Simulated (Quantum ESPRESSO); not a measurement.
Crystal: HfTi.

```xyz
2
Lattice="3.0899 -0.0230 0.0009 -1.5649 2.6276 0.0149 0.0014 0.0277 4.8090" Properties=species:S:1:pos:R:3 pbc="T T T"
Hf    1.2970    0.7640    2.2156
Ti    0.2288    1.8544    0.2047
```

The cell comes from a database or a generator and needn't be the stable form of this composition.

- Program: Quantum ESPRESSO 7.5
- Task: relaxation of the atoms
- Functional: PBE
- Dispersion: D3(BJ)
- Potentials or basis: GBRV 1.5 LDA
- Cutoff: 612 eV
- Density cutoff: 4898 eV
- k mesh: 7 × 7 × 4
- Occupations: cold, width 0.2 eV
- Spin: no spin polarisation

At the start: volume 19.43 Å³/atom.

Question: Where does the relaxation end?

Answer: Over 11 steps the energy falls by 317.9 meV/atom; space group P1 (No. 1, to 0.05 Å).

The path:
| step | energy change (eV) | largest force (eV/Å) |
| --- | --- | --- |
| 1 | 0.0000 | 2.8414 |
| 2 | -0.2663 | 1.7670 |
| 3 | -0.4335 | 0.9286 |
| 4 | -0.5154 | 0.5889 |
| 5 | -0.5506 | 0.5391 |
| 6 | -0.5711 | 0.5833 |
| 7 | -0.5904 | 0.5106 |
| 8 | -0.6115 | 0.3728 |
| 9 | -0.6314 | 0.1622 |
| 10 | -0.6359 | 0.0077 |
| 11 | -0.6359 | 0.0046 |

Final structure:
```
CELL_PARAMETERS angstrom
3.08991 -0.02300 0.00091
-1.56487 2.62756 0.01486
0.00143 0.02768 4.80904
ATOMIC_POSITIONS crystal
Hf 0.66456 0.34352 0.50000
Ti 0.33544 0.65648 0.00000
```

Caveat: the k mesh is coarse; the potentials were made for another functional, which shifts forces and pressure; pairwise dispersion overbinds metals, which lowers pressure and volume.

Run time: the Quantum ESPRESSO run behind this (2 atoms in its input) took 6.5 min on one thread of Intel Xeon Platinum 8259CL (Skylake/Cascade Lake). The command was `OMP_NUM_THREADS=1 pw.x -in pw.in > pw.out`. The host was shared with other jobs, which can slow a run.
